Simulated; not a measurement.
# CsAu: energies, forces and stress near the listed structure

A set of self-consistent runs on CsAu under moves of single atoms, random distortions, further strains and shifts, swapped elements, distortions that keep the symmetry, other functionals, to map its energy surface near the listed cell.

Program: an electronic-structure code. Level of theory: DFT PBEsol, scalar-relativistic, plane waves, PAW. These are calculated values, not measurements.

1 further run of the same task is left out (set aside as unsound or not needed).

### 1 The system as given

It takes space group Pm-3m (No. 221, cubic). The conventional cell has a = 4.258 Å, b = 4.258 Å, c = 4.258 Å, α = 90.00°, β = 90.00°, γ = 90.00°. Cs (site symmetry m-3m) is surrounded by 8 Au at 3.69 Å. Au (site symmetry m-3m) has 8 Cs at 3.69 Å as nearest neighbours.

As a file:

```
Cs Au
1.0
     4.25800    0.00000    0.00000
     0.00000    4.25800    0.00000
     0.00000    0.00000    4.25800
Cs Au
1 1
Direct
  0.50000 0.50000 0.50000
  0.00000 0.00000 0.00000
```

The structure comes from the Crystallography Open Database.

### 2 A change within the space group

What differs from the listed cell: strain xx, yy, zz, yz, xz, xy = +0.7, +0.7, +0.7, +0.0, +0.0, +0.0 %.

Contents of input.yaml:

```yaml
crystal:
  lattice:
    - [4.28750794, 0.0, 0.0]
    - [0.0, 4.28750794, 0.0]
    - [0.0, 0.0, 4.28750794]
  atoms:
    - { symbol: Cs, position: [0.5, 0.5, 0.5] }
    - { symbol: Au, position: [0.0, 0.0, 0.0] }
basis:
  ecutwfc: 420
kpoints:
  mp_grid: { grid: [6, 6, 6] }
hamiltonian:
  xc: pbesol
scf:
  occupations: { method: gaussian, width: 0.02 }
output:
  forces: true
  stress: true
  eigenvalues: true
  populations: true
```

On the command line:

```console
$ dft run input.yaml --threads 1 --pin off --max-ram 1331MiB --backend cpu --events-out ev --progress --plain --runs-dir out
```

Output, shortened:

```text
Warning: RAYON_NUM_THREADS=1 ignored (pool sized by the plan → 1); use --threads N
[...]
Pseudopotentials: kind: paw
Pseudopotential: Cs, paw, valence charge 9, recommended cutoff 420 eV (normal), Cs.paw
Pseudopotential: Au, paw, valence charge 19, recommended cutoff 420 eV (normal), Au.paw
Functional definition: PBEsol
[...]
Crystal: 2 atoms, lattice volume = 78.816 Å³
Basis set: ecut = 420 eV, 1551 PW (Γ), exchange–correlation on 60×60×60 points (8 copies of the dense FFT grid, shifted against one another)
Bands: 18, of which v1, the nominal top of the filled ones, is band 14 counted from 1 (13 counted from 0)
Symmetry: 48 space group operations
Space group: Pm-3m (ITA 221), of the structure as read, at distance tolerance 4.3e-5 Å
k-points: 20 of 216
[...]
SCF iter   1: F=—  HF=-18593.209221 eV  |F-HF|=—  |Δ(HF+E_count)|=         —  Δρ=1.77e-3  dr2=3.88e-3  ethr=1.77e-3  ⟨swp⟩=6.3  Hψ=1893  notcnv=0
[...]
SCF iter   6: F=-18593.209992 eV  HF=-18593.209992 eV  |F-HF|=2.80e-8  |Δ(HF+E_count)|=   1.00e-7  Δρ=6.19e-6  dr2=4.35e-8  ethr=3.57e-10  ⟨swp⟩=6.2  Hψ=1638  notcnv=0
[...]
SCF converged after 6 iterations
Free energy (F): -18593.209992 eV
[...]
E sigma→0 (E₀):  -18593.209992 eV
Fermi energy:    7.170612 eV
[...]
--- Forces (eV/Å), atoms counted from 1 ---
  atom   1  Cs     0.00000000     0.00000000     0.00000000
  atom   2  Au    -0.00000000     0.00000000     0.00000000
[...]
--- Stress (GPa, compression-positive) ---
       -1.047075       0.000000       0.000000
        0.000000      -1.047075       0.000000
        0.000000       0.000000      -1.047075
  P = ⅓ Tr σ = -1.0471 GPa (-10.471 kbar)
--- Band table (eV; the first three rows and the last of 20) ---
  k-point 0: bands = ["-96.8356", "-48.2415", "-48.2415", "-48.2415", "-14.6966", "-1.2485", "-1.2485", "-1.2485", "3.6994", "4.2736", "4.2736", "4.6723", "4.6723", "4.6723", "10.7222", "10.7222", "13.1046", "13.1046"]
[...]
--- Löwdin populations: 2 sites ---
  site symbol       q [e]
     0     Cs      8.3423
     1     Au     19.5623
  spilling = 0.003409 (of n_electrons = 28.000000)
```

Wall time 2.4 s (1 thread of an x86-64 CPU, shared host); peak memory 0.39 GiB.

By site:

```tsv
atom	Löwdin electrons
Cs1	8.34
Au2	19.56
```

### 3 Random moves and strain, cell strained

The change: strain xx, yy, zz, yz, xz, xy = -0.4, -1.6, -2.3, -0.7, +0.8, +1.0 %; atoms moved by 0.06 Å root mean square, at most 0.06 Å.

Contents of input.yaml:

```yaml
crystal:
  lattice:
    - [4.23960544, 0.0410897, 0.03355304]
    - [0.0410897, 4.19042554, -0.03070018]
    - [0.03355304, -0.03070018, 4.16104534]
  atoms:
    - { symbol: Cs, position: [0.4875880695, 0.4936542978, 0.4979473931] }
    - { symbol: Au, position: [0.0124119305, 0.0063457022, 0.0020526069] }
basis:
  ecutwfc: 420
kpoints:
  mp_grid: { grid: [6, 6, 6] }
hamiltonian:
  xc: pbesol
scf:
  occupations: { method: gaussian, width: 0.02 }
output:
  forces: true
  stress: true
  eigenvalues: true
```

On the command line:

```console
$ dft run input.yaml --threads 1 --pin off --max-ram 1331MiB --backend cpu --events-out ev --progress --plain --runs-dir out
```

Output, shortened:

```text
Warning: RAYON_NUM_THREADS=1 ignored (pool sized by the plan → 1); use --threads N
[...]
Pseudopotentials: kind: paw
Pseudopotential: Cs, paw, valence charge 9, recommended cutoff 420 eV (normal), Cs.paw
Pseudopotential: Au, paw, valence charge 19, recommended cutoff 420 eV (normal), Au.paw
Functional definition: PBEsol
[...]
Crystal: 2 atoms, lattice volume = 73.908 Å³
Basis set: ecut = 420 eV, 1413 PW (Γ), exchange–correlation on 60×60×60 points (8 copies of the dense FFT grid, shifted against one another)
Bands: 18, of which v1, the nominal top of the filled ones, is band 14 counted from 1 (13 counted from 0)
Symmetry: 1 space group operations
Space group: P1 (ITA 1), of the structure as read, at distance tolerance 4.2e-5 Å
k-points: 112 of 216 (time reversal used)
[...]
SCF iter   1: F=—  HF=-18593.222924 eV  |F-HF|=—  |Δ(HF+E_count)|=         —  Δρ=1.93e-3  dr2=3.87e-3  ethr=1.77e-3  ⟨swp⟩=6.1  Hψ=10636  notcnv=0
[...]
SCF iter   6: F=-18593.223457 eV  HF=-18593.223457 eV  |F-HF|=5.41e-9  |Δ(HF+E_count)|=   1.39e-7  Δρ=4.84e-6  dr2=1.86e-8  ethr=3.57e-10  ⟨swp⟩=6.0  Hψ=8929  notcnv=0
[...]
SCF converged after 6 iterations
Free energy (F): -18593.223457 eV
[...]
E sigma→0 (E₀):  -18593.223457 eV
Fermi energy:    7.875027 eV
[...]
--- Forces (eV/Å), atoms counted from 1 ---
  atom   1  Cs     0.09160241     0.04161277     0.01185910
  atom   2  Au    -0.09165284    -0.04163178    -0.01186325
[...]
--- Stress (GPa, compression-positive) ---
       -0.395563      -0.150648      -0.148627
       -0.150648      -0.242175       0.157860
       -0.148627       0.157860      -0.157773
  P = ⅓ Tr σ = -0.2652 GPa (-2.652 kbar)
--- Band table (eV; the first three rows and the last of 112) ---
  k-point 0: bands = ["-96.2313", "-47.6408", "-47.6353", "-47.6326", "-13.9401", "-0.4817", "-0.4491", "-0.4276", "4.2745", "4.8188", "4.8223", "5.2594", "5.2865", "5.3008", "11.4261", "11.4541", "13.9408", "14.0785"]
[...]
```

Wall time 14 s (1 thread of an x86-64 CPU, shared host); peak memory 0.51 GiB.

Sizes of the forces (eV/Å): Cs1 0.10, Au2 0.10.

### 4 One element swapped, cell strained: Au → Hf, first probe

Against the listed cell: Hf takes all sites of Au, and lengths are scaled by 1.062 as a first guess of the size; strain xx, yy, zz, yz, xz, xy = +4.9, +4.9, +4.9, +0.0, +0.0, +0.0 %.

Contents of input.yaml:

```yaml
crystal:
  lattice:
    - [4.7406986679, 0.0, 0.0]
    - [0.0, 4.7406986679, 0.0]
    - [0.0, 0.0, 4.7406986679]
  atoms:
    - { symbol: Cs, position: [0.5, 0.5, 0.5] }
    - { symbol: Hf, position: [0.0, 0.0, 0.0] }
basis:
  ecutwfc: 420
kpoints:
  mp_grid: { grid: [4, 4, 4] }
hamiltonian:
  xc: pbesol
scf:
  occupations: { method: gaussian, width: 0.1 }
output:
  forces: true
  stress: true
  eigenvalues: true
```

On the command line:

```console
$ dft run input.yaml --threads 1 --pin off --max-ram 1331MiB --backend cpu --events-out ev --progress --plain --runs-dir out
```

Output, shortened:

```text
[...]
SCF converged after 8 iterations
Free energy (F): -21179.207515 eV
[...]
E sigma→0 (E₀):  -21179.184090 eV
Entropy (-TS):   -0.046851 eV (-23.425 meV/atom)
Fermi energy:    6.377887 eV
[...]
--- Forces (eV/Å), atoms counted from 1 ---
  atom   1  Cs     0.00000000     0.00000000     0.00000000
  atom   2  Hf     0.00000000     0.00000000     0.00000000
[...]
--- Stress (GPa, compression-positive) ---
       -3.492716       0.000000       0.000000
       -0.000000      -3.492716       0.000000
        0.000000       0.000000      -3.492716
  P = ⅓ Tr σ = -3.4927 GPa (-34.927 kbar)
--- Band table (eV; the first three rows and the last of 10) ---
  k-point 0: bands = ["-57.4938", "-26.0349", "-26.0349", "-26.0349", "-15.8521", "-7.4980", "-7.4662", "-7.4662", "-7.4662", "-7.4399", "-7.4399", "-7.4399", "-2.5920", "-2.5920", "-2.5920", "2.7417", "5.7868", "5.7868", "7.1562", "7.1562", "7.1562", "10.1273"]
[...]
```

It took 2.1 s on 1 thread of an x86-64 CPU, shared host; peak memory 0.4 GiB.

### 5 One element swapped, cell strained: Au → Hf

Edit input.yaml of step 4 so:

```diff
@@ -11,3 +11,3 @@
 kpoints:
-  mp_grid: { grid: [4, 4, 4] }
+  mp_grid: { grid: [10, 10, 10] }
 hamiltonian:
```

On the command line:

```console
$ dft run input.yaml --threads 1 --pin off --max-ram 1331MiB --backend cpu --events-out ev --progress --plain --runs-dir out
```

Output, shortened:

```text
Warning: RAYON_NUM_THREADS=1 ignored (pool sized by the plan → 1); use --threads N
[...]
Pseudopotentials: kind: paw
Pseudopotential: Cs, paw, valence charge 9, recommended cutoff 420 eV (normal), Cs.paw
Pseudopotential: Hf, paw, valence charge 26, recommended cutoff 420 eV (normal), Hf.paw
Functional definition: PBEsol
[...]
Crystal: 2 atoms, lattice volume = 106.544 Å³
Basis set: ecut = 420 eV, 2103 PW (Γ), exchange–correlation on 64×64×64 points (8 copies of the dense FFT grid, shifted against one another)
Bands: 22, of which v1, the nominal top of the filled ones, is band 18 counted from 1 (17 counted from 0)
Symmetry: 48 space group operations
Space group: Pm-3m (ITA 221), of the structure as read, at distance tolerance 4.7e-5 Å
k-points: 56 of 1000
[...]
SCF iter   1: F=—  HF=-21179.253728 eV  |F-HF|=—  |Δ(HF+E_count)|=         —  Δρ=4.24e-3  dr2=2.04e-2  ethr=1.77e-3  ⟨swp⟩=5.8  Hψ=5229  notcnv=0
[...]
SCF iter   7: F=-21179.252046 eV  HF=-21179.252046 eV  |F-HF|=3.00e-8  |Δ(HF+E_count)|=   4.92e-7  Δρ=8.03e-6  dr2=9.57e-8  ethr=2.86e-10  ⟨swp⟩=4.2  Hψ=6286  notcnv=0
[...]
SCF converged after 7 iterations
Free energy (F): -21179.252046 eV
[...]
E sigma→0 (E₀):  -21179.242281 eV
Entropy (-TS):   -0.019530 eV (-9.765 meV/atom)
Fermi energy:    6.392470 eV
[...]
--- Forces (eV/Å), atoms counted from 1 ---
  atom   1  Cs     0.00000000     0.00000000     0.00000000
  atom   2  Hf    -0.00000000    -0.00000000     0.00000000
[...]
--- Stress (GPa, compression-positive) ---
       -3.641036       0.000000       0.000000
        0.000000      -3.641036       0.000000
        0.000000       0.000000      -3.641036
  P = ⅓ Tr σ = -3.6410 GPa (-36.410 kbar)
--- Band table (eV; the first three rows and the last of 56) ---
  k-point 0: bands = ["-57.5198", "-26.0599", "-26.0599", "-26.0599", "-15.8418", "-7.5228", "-7.4928", "-7.4928", "-7.4928", "-7.4679", "-7.4679", "-7.4679", "-2.5819", "-2.5819", "-2.5819", "2.7344", "5.7748", "5.7748", "7.1388", "7.1388", "7.1388", "10.1234"]
[...]
```

Wall time 7.6 s (1 thread of an x86-64 CPU, shared host); peak memory 0.48 GiB.

(Part 1 of 2 ends here.)
